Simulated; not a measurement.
# MnCo under changes of volume

One of the cells (11.618 Å³/atom); the others are scaled copies at fixed shape and fractional positions:

```
CELL_PARAMETERS angstrom
2.85360 0.00000 0.00000
0.00000 2.85360 0.00000
0.00000 0.00000 2.85360
ATOMIC_POSITIONS crystal
Co 0.50000 0.50000 0.50000
Mn 0.00000 0.00000 0.00000
```

The cell comes from a database or a generator and needn't be the stable form of this composition.

```yaml
Program: an electronic-structure code
Functional: r2SCAN
Potentials_or_basis: built-in PAW
Cutoff: "500 eV (not typed: the program's choice for these potentials)"
k_mesh: 9 × 9 × 9
Occupations: fermi-dirac, width 0.05 eV
Spin: collinear spin, ferromagnetic start
Starting_moments: "[2.0, 4.0] μB"
```

```csv
volume (Å³/atom),energy over the lowest point (meV/atom),pressure (GPa),moment (μB per cell)
10.921,?,?,?
11.154,5.65,6.2,4.04
11.386,0.00,1.7,4.05
11.618,0.65,-2.4,4.06
11.851,6.88,-6.0,4.06
12.083,18.01,-9.1,4.07
12.316,33.47,-11.9,4.09
```

What does the run at 10.921 Å³/atom give?

Energy over the lowest point 18.41 meV/atom; pressure 11.4 GPa; moment 4.04 μB per cell.

Worked out: A Birch-Murnaghan fit of order 3 (a polynomial in V^(-2/3)) to the other rows has its minimum at 11.48 Å³/atom with B0 = V·E''(V) = 205 GPa and B' = 5.3. It gives 18.55 meV/atom at 10.921 Å³/atom, against the run's 18.41, and -dE/dV = 11.6 GPa, against 11.4. A straight line through the other rows of the moment, of slope 0.0381 μB per Å³/atom, extrapolates to 4.03 μB, against the run's 4.04.

Energies are extrapolated to zero smearing.

Caveats: the magnetic or orbital state may not be the lowest; the PAW data sets come from PBE, with cores solved anew for the run's functional, which leaves a small shift of forces and pressure.

Timing: 7 timed runs behind this (r2SCAN single point; inputs of 2 atoms) took 5.7 to 6.4 s of wall time each (median 6 s), on 2 threads of Arm Neoverse V2. Launch command: `dft run input.yaml --threads 2 --pin off --max-ram 5632MiB --backend cpu --events-out ev --progress --plain --runs-dir out`. The hosts were shared, so the times are rough. The program was a development build.
